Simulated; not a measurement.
# ClGaH6O2Si2: one molecule under many settings

Aim: run ClGaH6O2Si2 under a spread of inputs, and see what each costs and gives.

Program: an electronic-structure code, Gaussian basis. Level of theory: the settings change from run to run. These are calculated values, not measurements.

### 1 The relaxed structure

The structure was relaxed beforehand with PBE0-D4 in a triple-zeta def2 set.

SMILES `[SiH3][O][Ga]([Cl])[O][SiH3]`, 12 atoms, charge 0, spin multiplicity 1.

Atoms are counted from 1 here; the program's logs count them from 0.

Bond lengths: Si1–O2 1.638 Å, Si1–H7 1.490 Å, Si1–H8 1.484 Å, Si1–H9 1.486 Å, O2–Ga3 1.758 Å, Ga3–Cl4 2.105 Å, Ga3–O5 1.758 Å, O5–Si6 1.638 Å, Si6–H10 1.490 Å, Si6–H11 1.484 Å, Si6–H12 1.486 Å. Angles: O2–Si1–H7 110.7°, O2–Si1–H8 108.5°, O2–Si1–H9 110.3°, H7–Si1–H8 109.2°, H7–Si1–H9 108.6°, H8–Si1–H9 109.5°, Si1–O2–Ga3 138.9°, O2–Ga3–Cl4 119.4°, O2–Ga3–O5 121.2°, Cl4–Ga3–O5 119.4°, Ga3–O5–Si6 138.9°, O5–Si6–H10 110.7°, O5–Si6–H11 108.5°, O5–Si6–H12 110.3°, H10–Si6–H11 109.2°, H10–Si6–H12 108.6°, H11–Si6–H12 109.5°.

Geometry (Å):

```xyz
12
charge 0, multiplicity 1
Si   -1.7932    0.4427   -1.1354
O    -1.5669    0.7582    0.4563
Ga   -0.3620    0.4733    1.7050
Cl   -0.7840    1.0247    3.6926
O     1.1887   -0.2637    1.3248
Si    2.0323   -0.7552    0.0091
H    -1.1411   -0.8414   -1.5161
H    -3.2514    0.3438   -1.3926
H    -1.2156    1.5327   -1.9647
H     1.7240    0.1059   -1.1668
H     3.4809   -0.6597    0.3168
H     1.6884   -2.1613   -0.3291
```

### 2 wB97X/STO-3G

Set apart from the defaults: atoms shaken by 0.15 Å, density fitting with cc-pVTZ-jkfit, a point charge of 1.00 e beside it.

File in.yaml:

```yaml
crystal:
  periodic: [false, false, false]
  atoms:
    - {symbol: Si, position_ang: [-1.787816, 0.720540, -0.984298]}
    - {symbol: O, position_ang: [-1.657818, 0.657666, 0.172296]}
    - {symbol: Ga, position_ang: [-0.367855, 0.419623, 1.485289]}
    - {symbol: Cl, position_ang: [-1.030580, 1.153025, 3.705919]}
    - {symbol: O, position_ang: [1.126189, -0.313061, 1.546657]}
    - {symbol: Si, position_ang: [2.038644, -0.928483, -0.083774]}
    - {symbol: H, position_ang: [-1.419091, -0.835465, -1.663111]}
    - {symbol: H, position_ang: [-3.378908, 0.579549, -1.374348]}
    - {symbol: H, position_ang: [-1.232636, 1.411409, -2.190576]}
    - {symbol: H, position_ang: [1.824254, -0.125526, -1.207997]}
    - {symbol: H, position_ang: [3.561419, -0.805621, 0.312408]}
    - {symbol: H, position_ang: [1.684451, -2.205460, -0.422569]}
basis:
  gaussian: {orbitals: STO-3G, fitting: {mean_field: cc-pVTZ-jkfit}, point_charges: [{charge: 1.00, position_ang: [6.291, 0.503, 0.045]}]}
hamiltonian: {xc: {name: wB97X}}
```

Launch:

```
$ dft run in.yaml --threads 4 --pin off --events-out ev --progress --plain --max-ram 11315MiB
```

The log of the run:

```text
Functional definition: wB97X
  name "wB97X"
  cite "Chai & Head-Gordon, J. Chem. Phys. 128, 084106 (2008) doi:10.1063/1.2834918"
  cite "Becke, J. Chem. Phys. 107, 8554 (1997) doi:10.1063/1.475007"
  parameter omega = 0.3/bohr
  parameter cx = 0.157706
  parameter cx1 = 0.726479
  parameter cx2 = 1.04760
  parameter cx3 = -5.70635
  parameter cx4 = 13.2794
  parameter css1 = -4.33879
  parameter css2 = 18.2308
  parameter css3 = -31.7430
  parameter css4 = 17.2901
  parameter cos1 = 2.37031
  parameter cos2 = -11.3995
  parameter cos3 = 6.58405
  parameter cos4 = -3.78132
  # The coefficients of nought are those of the uniform gas.
  exchange = spin_sum(e_x_unif_sr(omega)*poly(b97_u_x, 1 - cx, cx1, cx2, cx3, cx4)) + cx*exact_x_sr(omega)
      + exact_x_lr(omega)
  correlation = spin_sum(e_c_pw_same_spin*poly(b97_u_same, 1, css1, css2, css3, css4))
      + integral(e_c_pw_opposite_spin*poly(b97_u_opposite, 1, cos1, cos2, cos3, cos4))
908 factors; integrals over basis functions are off by at most 1.7e-2 eV
908 factors; integrals over basis functions are off by at most 3.1e-7 eV
mean field evaluation 1: about -82727.4175 eV, gradient 4.7e2 eV
mean field evaluation 2: about -83509.1723 eV, gradient 1.3e2 eV
mean field evaluation 4: about -83193.9340 eV, gradient 2.7e2 eV
mean field evaluation 8: about -83573.6481 eV, gradient 1.7e2 eV
mean field evaluation 16: about -83846.5355 eV, gradient 6.5e-3 eV
mean field -83846.53553779 eV, -3081.3033477909 hartree, gradient 9.5e-6 eV, S^2 0.000000; 0 other end points of the search recorded, 0 dependent functions left out
reference -83846.53551155 eV, -3081.3033468266 hartree; 49, 49 occupied and 12, 12 virtual orbitals, 908 factors
Total energy: -83846.53551155 eV, -3081.3033468266 hartree
```

It took 2.5 s on 4 threads of Intel Xeon Platinum 8488C, shared host.

### 3 revPBE/cc-pVTZ-DK

This run has D3(BJ) with three-body dispersion, relativity set to scalar.

File in.yaml:

```yaml
crystal:
  periodic: [false, false, false]
  atoms:
    - {symbol: Si, position_ang: [-1.793235, 0.442687, -1.135366]}
    - {symbol: O, position_ang: [-1.566887, 0.758233, 0.456319]}
    - {symbol: Ga, position_ang: [-0.361969, 0.473259, 1.705018]}
    - {symbol: Cl, position_ang: [-0.783955, 1.024738, 3.692647]}
    - {symbol: O, position_ang: [1.188709, -0.263653, 1.324760]}
    - {symbol: Si, position_ang: [2.032284, -0.755245, 0.009067]}
    - {symbol: H, position_ang: [-1.141084, -0.841416, -1.516130]}
    - {symbol: H, position_ang: [-3.251446, 0.343831, -1.392627]}
    - {symbol: H, position_ang: [-1.215648, 1.532684, -1.964689]}
    - {symbol: H, position_ang: [1.723958, 0.105855, -1.166766]}
    - {symbol: H, position_ang: [3.480883, -0.659693, 0.316844]}
    - {symbol: H, position_ang: [1.688401, -2.161292, -0.329074]}
basis:
  gaussian: {orbitals: cc-pVTZ-DK}
hamiltonian: {xc: {name: revPBE}, dispersion: d3bjatm, pseudopotentials: {relativity: scalar}}
```

The command is unchanged.

The log of the run:

```text
Functional definition: revPBE
  name "revPBE"
  cite "Zhang & Yang, Phys. Rev. Lett. 80, 890 (1998) doi:10.1103/PhysRevLett.80.890"
  cite "Perdew, Burke & Ernzerhof, Phys. Rev. Lett. 77, 3865 (1996) doi:10.1103/PhysRevLett.77.3865"
  parameter kappa = 1.245
  parameter beta = 0.06672455060314922
  exchange = pbe_x(kappa = kappa, mu = beta*pi^2/3)
  correlation = pbe_c(beta = beta)
1880 factors; their error is unknown
mean field evaluation 1: about -85422.8273 eV, gradient 9.6e1 eV
mean field evaluation 2: about -85330.6751 eV, gradient 2.2e2 eV
mean field evaluation 4: about -85436.6284 eV, gradient 2.1e1 eV
mean field evaluation 8: about -85437.5047 eV, gradient 2.2e-1 eV
mean field evaluation 16: about -85437.4285 eV, gradient 9.6e-5 eV
mean field -85437.42848488 eV, -3139.7675852502 hartree, gradient 4.7e-5 eV, S^2 0.000000; 0 other end points of the search recorded, 0 dependent functions left out
reference -85437.42855299 eV, -3139.7675877534 hartree; 49, 49 occupied and 240, 240 virtual orbitals, 1880 factors
Total energy: -85438.10428506 eV, -3139.7924204488 hartree
Relativity: scalar
```

It took 2.7 s on 4 threads of Intel Xeon Platinum 8488C, shared host.

### 4 CAM-B3LYP/aug-pcseg-2

This run has density fitting with def2-universal-jkfit, D3(BJ) with three-body dispersion.

Edit in.yaml of step 3 so:

```diff
@@ -16,3 +16,4 @@
 basis:
-  gaussian: {orbitals: cc-pVTZ-DK}
-hamiltonian: {xc: {name: revPBE}, dispersion: d3bjatm, pseudopotentials: {relativity: scalar}}
+  gaussian: {orbitals: aug-pcseg-2, fitting: {mean_field: def2-universal-jkfit}}
+hamiltonian: {xc: {name: CAM-B3LYP}, dispersion: d3bjatm}
+output: {forces: true}
```

The command is unchanged.

The log of the run:

```text
Functional definition: CAM-B3LYP
  name "CAM-B3LYP"
  cite "Yanai, Tew & Handy, Chem. Phys. Lett. 393, 51 (2004) doi:10.1016/j.cplett.2004.06.011"
  cite "Iikura, Tsuneda, Yanai & Hirao, J. Chem. Phys. 115, 3540 (2001) doi:10.1063/1.1383587"
  cite "Becke, Phys. Rev. A 38, 3098 (1988) doi:10.1103/PhysRevA.38.3098"
  cite "Lee, Yang & Parr, Phys. Rev. B 37, 785 (1988) doi:10.1103/PhysRevB.37.785"
  cite "Vosko, Wilk & Nusair, Can. J. Phys. 58, 1200 (1980) doi:10.1139/p80-159"
  parameter alpha = 0.19
  parameter beta = 0.46
  parameter omega = 0.33/bohr
  parameter ac = 0.81
  # Exact exchange under (alpha + beta erf(omega r))/r, Becke's under what is left of 1/r.
  exchange = (1 - alpha - beta)*b88_x + beta*b88_x_sr(omega) + alpha*exact_x + beta*exact_x_lr(omega)
  correlation = (1 - ac)*vwn5_c + ac*lyp_c
912 factors; integrals over basis functions are off by at most 1.2e0 eV
912 factors; integrals over basis functions are off by at most 1.5e-2 eV
mean field evaluation 1: about -84849.4441 eV, gradient 8.3e1 eV
mean field evaluation 2: about -84832.3925 eV, gradient 1.3e2 eV
mean field evaluation 4: about -84860.3413 eV, gradient 4.3e0 eV
mean field evaluation 8: about -84860.3701 eV, gradient 1.8e-1 eV
mean field evaluation 16: about -84860.3702 eV, gradient 7.9e-5 eV
mean field -84860.37016708 eV, -3118.5610832152 hartree, gradient 7.9e-5 eV, S^2 0.000000; 0 other end points of the search recorded, 0 dependent functions left out
the calculation of the forces begins
reference -84860.37036661 eV, -3118.5610905478 hartree; 49, 49 occupied and 390, 390 virtual orbitals, 912 factors
Total energy: -84860.66019199 eV, -3118.5717414343 hartree
Atom 0 at    -1.793235     0.442687    -1.135366 Å, force    -0.078100     0.010273    -0.095392 eV/Å
Atom 1 at    -1.566887     0.758233     0.456319 Å, force     0.102034    -0.066766    -0.059360 eV/Å
Atom 2 at    -0.361969     0.473259     1.705018 Å, force    -0.002002     0.002617     0.009407 eV/Å
Atom 3 at    -0.783955     1.024738     3.692647 Å, force     0.000687    -0.000834    -0.003057 eV/Å
Atom 4 at     1.188709    -0.263653     1.324760 Å, force    -0.064398     0.017495    -0.118227 eV/Å
Atom 5 at     2.032284    -0.755245     0.009067 Å, force     0.106949    -0.048118    -0.039751 eV/Å
Atom 6 at    -1.141084    -0.841416    -1.516130 Å, force    -0.058407     0.132614     0.055314 eV/Å
Atom 7 at    -3.251446     0.343831    -1.392627 Å, force     0.151170     0.008374     0.025666 eV/Å
Atom 8 at    -1.215648     1.532684    -1.964689 Å, force    -0.053343    -0.110636     0.090937 eV/Å
Atom 9 at     1.723958     0.105855    -1.166766 Å, force     0.017439    -0.081962     0.130431 eV/Å
Atom 10 at     3.480883    -0.659693     0.316844 Å, force    -0.149531    -0.008704    -0.033596 eV/Å
Atom 11 at     1.688401    -2.161292    -0.329074 Å, force     0.027503     0.145647     0.037628 eV/Å
Dipole moment:     0.042506    -0.055892    -0.201341 e Å
```

Run time: 15 s. Hardware: 4 threads of Intel Xeon Platinum 8488C, shared host; peak memory 2.5 GiB.

Largest force 0.155 eV/Å, dipole 1.02 D.

### 5 RPA/def2-mTZVPP

Set apart from the defaults: atoms shaken by 0.15 Å, relativity set to none, the search for lower states set to full.

File in.yaml:

```yaml
crystal:
  periodic: [false, false, false]
  atoms:
    - {symbol: Si, position_ang: [-1.877474, 0.369890, -1.049299]}
    - {symbol: O, position_ang: [-1.554013, 0.956397, 0.535683]}
    - {symbol: Ga, position_ang: [-0.514654, 0.660425, 1.957438]}
    - {symbol: Cl, position_ang: [-0.977899, 0.756943, 3.654539]}
    - {symbol: O, position_ang: [1.173027, -0.124609, 1.368154]}
    - {symbol: Si, position_ang: [1.893553, -0.816876, 0.041596]}
    - {symbol: H, position_ang: [-1.388417, -1.042402, -1.697619]}
    - {symbol: H, position_ang: [-3.557724, 0.243872, -1.521390]}
    - {symbol: H, position_ang: [-1.179321, 1.632903, -1.873517]}
    - {symbol: H, position_ang: [1.528995, -0.047689, -1.080873]}
    - {symbol: H, position_ang: [3.543437, -0.880483, 0.381963]}
    - {symbol: H, position_ang: [1.833919, -1.999483, -0.251623]}
basis:
  gaussian: {orbitals: def2-mTZVPP}
hamiltonian: {xc: {name: HF}, pseudopotentials: {relativity: none}}
correlation: {method: rpa}
scf: {lower_state_search: full}
```

Same command.

The log of the run:

```text
Functional definition: HF
  name "HF"
  cite "Fock, Z. Phys. 61, 126 (1930) doi:10.1007/BF01340294"
  parent pbe
  exchange = exact_x
  correlation = 0
1784 factors; integrals over basis functions are off by at most 1.4e-3 eV
mean field evaluation 1: about -84728.0706 eV, gradient 5.6e1 eV
mean field evaluation 2: about -84728.0748 eV, gradient 5.6e1 eV
mean field evaluation 4: about -84734.0096 eV, gradient 3.7e0 eV
mean field evaluation 8: about -84734.0650 eV, gradient 2.8e-4 eV
mean field -84734.06501298 eV, -3113.9194544147 hartree, gradient 2.7e-6 eV, S^2 0.000000; 0 other end points of the search recorded, 0 dependent functions left out
26 core orbitals not correlated: weight in the atoms' cores, before any rotation towards them, 1.000 or more for the frozen orbitals, at most 0.000 for the correlated occupied ones
reference -84734.06501298 eV, -3113.9194544147 hartree; 23, 23 occupied and 146, 146 virtual orbitals, 1784 factors
Total energy: -84764.05815252 eV, -3115.0216819629 hartree
```

It took 3.9 s on 4 threads of Intel Xeon Platinum 8488C, shared host.

### 6 B97M-V/def2-TZVPD

Set apart from the defaults: atoms shaken by 0.15 Å, the search for lower states set to light.

File in.yaml:

```yaml
crystal:
  periodic: [false, false, false]
  atoms:
    - {symbol: Si, position_ang: [-1.765037, 0.279249, -1.088161]}
    - {symbol: O, position_ang: [-1.639612, 0.611976, 0.435824]}
    - {symbol: Ga, position_ang: [-0.424004, 0.729543, 1.742472]}
    - {symbol: Cl, position_ang: [-0.578753, 0.964411, 3.534259]}
    - {symbol: O, position_ang: [1.163807, -0.282570, 1.268590]}
    - {symbol: Si, position_ang: [1.981040, -1.104266, -0.011548]}
    - {symbol: H, position_ang: [-1.176177, -0.855362, -1.699662]}
    - {symbol: H, position_ang: [-3.181129, 0.632554, -1.446811]}
    - {symbol: H, position_ang: [-1.364473, 1.535337, -2.051516]}
    - {symbol: H, position_ang: [2.097406, 0.391361, -1.056866]}
    - {symbol: H, position_ang: [3.240412, -0.604354, 0.109393]}
    - {symbol: H, position_ang: [1.576906, -2.205833, -0.325523]}
basis:
  gaussian: {orbitals: def2-TZVPD}
hamiltonian: {xc: {name: B97M-V}}
scf: {lower_state_search: light}
output: {forces: true}
```

The command is unchanged.

The log of the run:

```text
Functional definition: B97M-V
  name "B97M-V"
  cite "Mardirossian & Head-Gordon, J. Chem. Phys. 142, 074111 (2015) doi:10.1063/1.4907719"
  cite "Becke, J. Chem. Phys. 107, 8554 (1997) doi:10.1063/1.475007"
  cite "Vydrov & Van Voorhis, J. Chem. Phys. 133, 244103 (2010) doi:10.1063/1.3521275"
  # Of w^i u^j: cxij and so on, Table III.
  parameter cx00 = 1.000
  parameter cx01 = 1.308
  parameter cx02 = 1.901
  parameter cx10 = 0.416
  parameter cx11 = 3.070
  parameter css00 = 1.000
  parameter css02 = -1.855
  parameter css10 = -5.668
  parameter css32 = -20.497
  parameter css42 = -20.364
  parameter cos00 = 1.000
  parameter cos01 = 1.573
  parameter cos03 = -6.298
  parameter cos10 = 2.535
  parameter cos32 = -6.427
  parameter b = 6.0
  parameter c = 0.01
  gx(w, u) = cx00 + cx01*u + cx02*u^2 + (cx10 + cx11*u)*w
  gss(w, u) = css00 + css02*u^2 + css10*w + (css32*w^3 + css42*w^4)*u^2
  gos(w, u) = cos00 + cos01*u + cos03*u^3 + cos10*w + cos32*w^3*u^2
  exchange = spin_sum(e_x_unif_s*gx(b97_w, b97_u_x))
  correlation = spin_sum(e_c_pw_mod_same_spin*gss(b97_w, b97_u_same))
      + integral(e_c_pw_mod_opposite_spin*gos(b97_w_opposite, b97_u_opposite)) + vv10(b, c)
1880 factors; their error is unknown
mean field evaluation 1: about -84817.1601 eV, gradient 9.2e1 eV
mean field evaluation 2: about -84678.1906 eV, gradient 2.3e2 eV
mean field evaluation 4: about -84830.5061 eV, gradient 2.8e1 eV
mean field evaluation 8: about -84831.8788 eV, gradient 2.2e-1 eV
mean field evaluation 16: about -84831.8539 eV, gradient 1.5e-3 eV
mean field -84831.85392668 eV, -3117.5131307095 hartree, gradient 8.0e-6 eV, S^2 0.000000; 0 other end points of the search recorded, 0 dependent functions left out
the calculation of the forces begins
reference -84831.85402984 eV, -3117.5131345007 hartree; 49, 49 occupied and 271, 271 virtual orbitals, 1880 factors
Total energy: -84831.85402984 eV, -3117.5131345007 hartree
Atom 0 at    -1.765037     0.279249    -1.088161 Å, force    -1.359227     3.713490    -3.520710 eV/Å
Atom 1 at    -1.639612     0.611976     0.435824 Å, force     0.952396     0.334945     2.727262 eV/Å
Atom 2 at    -0.424004     0.729543     1.742472 Å, force     2.745723    -3.795539   -10.737373 eV/Å
Atom 3 at    -0.578753     0.964411     3.534259 Å, force    -0.975497     1.704275     9.532293 eV/Å
Atom 4 at     1.163807    -0.282570     1.268590 Å, force    -1.191543    -0.504820    -0.670984 eV/Å
Atom 5 at     1.981040    -1.104266    -0.011548 Å, force    -0.349086    12.915823     2.727869 eV/Å
Atom 6 at    -1.176177    -0.855362    -1.699662 Å, force     0.430908    -1.255223    -0.044749 eV/Å
Atom 7 at    -3.181129     0.632554    -1.446811 Å, force    -0.166035    -1.117547     0.269586 eV/Å
Atom 8 at    -1.364473     1.535337    -2.051516 Å, force     0.480612    -1.234359     1.062628 eV/Å
Atom 9 at     2.097406     0.391361    -1.056866 Å, force    -1.055467    -2.262022     0.147495 eV/Å
Atom 10 at     3.240412    -0.604354     0.109393 Å, force     3.147737    -0.770894     0.883586 eV/Å
Atom 11 at     1.576906    -2.205833    -0.325523 Å, force    -2.660521    -7.728129    -2.376904 eV/Å
Dipole moment:    -0.036528    -0.277089     0.545287 e Å
```

Run time: 13 s. Hardware: 4 threads of Intel Xeon Platinum 8488C, shared host.

Largest force 13.205 eV/Å, dipole 2.94 D.

### 7 LC-wPBE/pcseg-2

Options: charge +1, multiplicity 2, coordinates scaled by 0.92, density fitting with cc-pVTZ-jkfit.

File in.yaml:

```yaml
crystal:
  periodic: [false, false, false]
  atoms:
    - {symbol: Si, position_ang: [-1.649777, 0.407272, -1.044537]}
    - {symbol: O, position_ang: [-1.441536, 0.697575, 0.419814]}
    - {symbol: Ga, position_ang: [-0.333012, 0.435398, 1.568616]}
    - {symbol: Cl, position_ang: [-0.721239, 0.942759, 3.397235]}
    - {symbol: O, position_ang: [1.093612, -0.242560, 1.218779]}
    - {symbol: Si, position_ang: [1.869701, -0.694825, 0.008341]}
    - {symbol: H, position_ang: [-1.049797, -0.774102, -1.394840]}
    - {symbol: H, position_ang: [-2.991330, 0.316324, -1.281217]}
    - {symbol: H, position_ang: [-1.118396, 1.410069, -1.807514]}
    - {symbol: H, position_ang: [1.586041, 0.097387, -1.073425]}
    - {symbol: H, position_ang: [3.202412, -0.606918, 0.291496]}
    - {symbol: H, position_ang: [1.553329, -1.988388, -0.302748]}
basis:
  gaussian: {orbitals: pcseg-2, fitting: {mean_field: cc-pVTZ-jkfit}}
total_charge: 1
magnetization: {spin_polarized: true, initial_magnetization: 1}
hamiltonian: {xc: {name: LC-wPBE}}
output: {forces: true}
```

Launched as before.

The log of the run:

```text
Functional definition: LC-wPBE
  name "LC-wPBE"
  cite "Vydrov & Scuseria, J. Chem. Phys. 125, 234109 (2006) doi:10.1063/1.2409292"
  cite "Heyd & Scuseria, J. Chem. Phys. 120, 7274 (2004) doi:10.1063/1.1668634"
  cite "Ernzerhof & Perdew, J. Chem. Phys. 109, 3313 (1998) doi:10.1063/1.476928"
  cite "Perdew, Burke & Ernzerhof, Phys. Rev. Lett. 77, 3865 (1996) doi:10.1103/PhysRevLett.77.3865"
  parent pbe
  parameter omega = 0.4/bohr
  exchange = pbe_x_sr(omega) + exact_x_lr(omega)
  correlation = pbe_c
908 factors; integrals over basis functions are off by at most 9.4e-1 eV
908 factors; integrals over basis functions are off by at most 7.6e-5 eV
mean field evaluation 1: about -84809.5489 eV, gradient 7.2e1 eV
mean field evaluation 2: about -84797.5953 eV, gradient 9.1e1 eV
mean field evaluation 4: about -84825.5799 eV, gradient 3.6e0 eV
mean field evaluation 8: about -84825.6301 eV, gradient 2.5e-1 eV
mean field evaluation 16: about -84825.6358 eV, gradient 1.5e-2 eV
mean field evaluation 32: about -84825.6358 eV, gradient 1.1e-5 eV
mean field -84825.63578437 eV, -3117.2846181944 hartree, gradient 7.7e-6 eV, S^2 0.760986; 6 other end points of the search recorded, 0 dependent functions left out
the calculation of the forces begins
reference -84825.63578438 eV, -3117.2846181948 hartree; 49, 48 occupied and 240, 241 virtual orbitals, 908 factors
Total energy: -84825.63578438 eV, -3117.2846181948 hartree
Atom 0 at    -1.649777     0.407272    -1.044537 Å, force    -0.299214     1.034791    -3.615682 eV/Å
Atom 1 at    -1.441536     0.697575     0.419814 Å, force    -2.640434     1.289938     0.998078 eV/Å
Atom 2 at    -0.333012     0.435398     1.568616 Å, force    -0.888342     1.145467     4.082042 eV/Å
Atom 3 at    -0.721239     0.942759     3.397235 Å, force    -0.770768     1.009370     3.640824 eV/Å
Atom 4 at     1.093612    -0.242560     1.218779 Å, force     1.966754    -0.369617     2.413835 eV/Å
Atom 5 at     1.869701    -0.694825     0.008341 Å, force     1.422204    -2.595917    -2.263368 eV/Å
Atom 6 at    -1.049797    -0.774102    -1.394840 Å, force     1.348856    -3.003530    -0.597316 eV/Å
Atom 7 at    -2.991330     0.316324    -1.281217 Å, force    -3.107389    -0.587050    -0.533837 eV/Å
Atom 8 at    -1.118396     1.410069    -1.807514 Å, force     1.023666     1.915016    -1.543092 eV/Å
Atom 9 at     1.586041     0.097387    -1.073425 Å, force    -0.643306     2.168557    -2.432357 eV/Å
Atom 10 at     3.202412    -0.606918     0.291496 Å, force     3.151484     0.523752     0.497867 eV/Å
Atom 11 at     1.553329    -1.988388    -0.302748 Å, force    -0.563510    -2.530778    -0.646994 eV/Å
Dipole moment:     0.252466    -0.313422    -1.102143 e Å
```

Run time: 25 s. Hardware: 4 threads of Intel Xeon Platinum 8488C, shared host; peak memory 1.4 GiB.

Largest force 4.332 eV/Å, ⟨S²⟩ 0.761.

(Part 1 of 2 ends here.)
